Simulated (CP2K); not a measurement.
Runs of CP2K 2026.2 on Si. It takes space group I4_1/amd (No. 141, tetragonal). The conventional cell has a = 4.743 Å, b = 4.743 Å, c = 2.659 Å, α = 90.00°, β = 90.00°, γ = 90.00°. Si (site symmetry -4m2) has 6 Si at 2.46 to 2.66 Å as nearest neighbours. This isn't the form of Si at room conditions, which is diamond.

| task | level | potentials or basis | cell | smearing | NGRIDS | potentials | points a segment of the path (NPOINTS) | bands added on the path | gap on the mesh (eV) | pressure (GPa) | largest force (eV/Å) |
| --- | --- | --- | --- | --- | --- | --- | --- | --- | --- | --- | --- |
| band structure | LDA | GTH_POTENTIALS Si GTH-PADE-q4; TZVP-MOLOPT-PBE-GTH basis | as given | gaussian 0.1 eV | 5 | Si GTH-PADE-q4 of GTH_POTENTIALS | 8 | 6 | none | -1.8 | - |
| single point | RPBE | POTENTIAL_UZH Si GTH-PBE-q4; TZVP-MOLOPT-PBE-GTH basis | as given | gaussian 0.1 eV | 5 | Si GTH-PBE-q4 of POTENTIAL_UZH | - | - | none | 2.7 | - |
| band structure | LDA | GTH_POTENTIALS Si GTH-PADE-q4; TZVP-MOLOPT-PBE-GTH basis | atoms moved at random, drawn with an rms of 0.15 Å | gaussian 0.05 eV | 4 | Si GTH-PADE-q4 of GTH_POTENTIALS | 8 | 4 | none | -0.2 | (b) |
| single point | PBE | POTENTIAL_UZH Si GTH-PBE-q4; TZVP-MOLOPT-PBE-GTH basis | as given | gaussian 0.02 eV | 5 | Si GTH-PBE-q4 of POTENTIAL_UZH | - | - | none | 2.6 | - |
| electron localisation function | RPBE | POTENTIAL_UZH Si GTH-PBE-q4; TZVP-MOLOPT-PBE-GTH basis | atoms moved at random, drawn with an rms of 0.15 Å | gaussian 0.05 eV | 4 | Si GTH-PBE-q4 of POTENTIAL_UZH | - | - | none | 4.5 | (a) |

Alike in all rows: no spin polarisation; k mesh 11 × 11 × 11.

Question: Estimate the missing entries.

Answer: (a) 1.13; (b) 1.03.

Caveats: the basis of atomic orbitals isn't converged, which shifts pressures, moduli and gaps; the potentials were made for another functional, which shifts forces and pressure (some runs); forces of over 1 eV/Å show positions far from the minimum, so gaps and moduli don't describe the material at rest (some runs).

A gap of «none» marks a metal or a gap under the smearing width.

Timing: 5 timed runs behind this (inputs of 2 atoms) took 60 s to 1.9 min of wall time each (median 69 s), on one thread of Arm Neoverse V1. Of these: RPBE single point, 68 s; PBE single point, 69 s; LDA band structure (2 runs), 60 s to 1.9 min each. Launch command of the longest: `OMP_NUM_THREADS=1 cp2k.psmp -i si_bands.inp -o si_bands.out`. Each time covers all that its run computed. The hosts were shared with other jobs, which can slow a run.
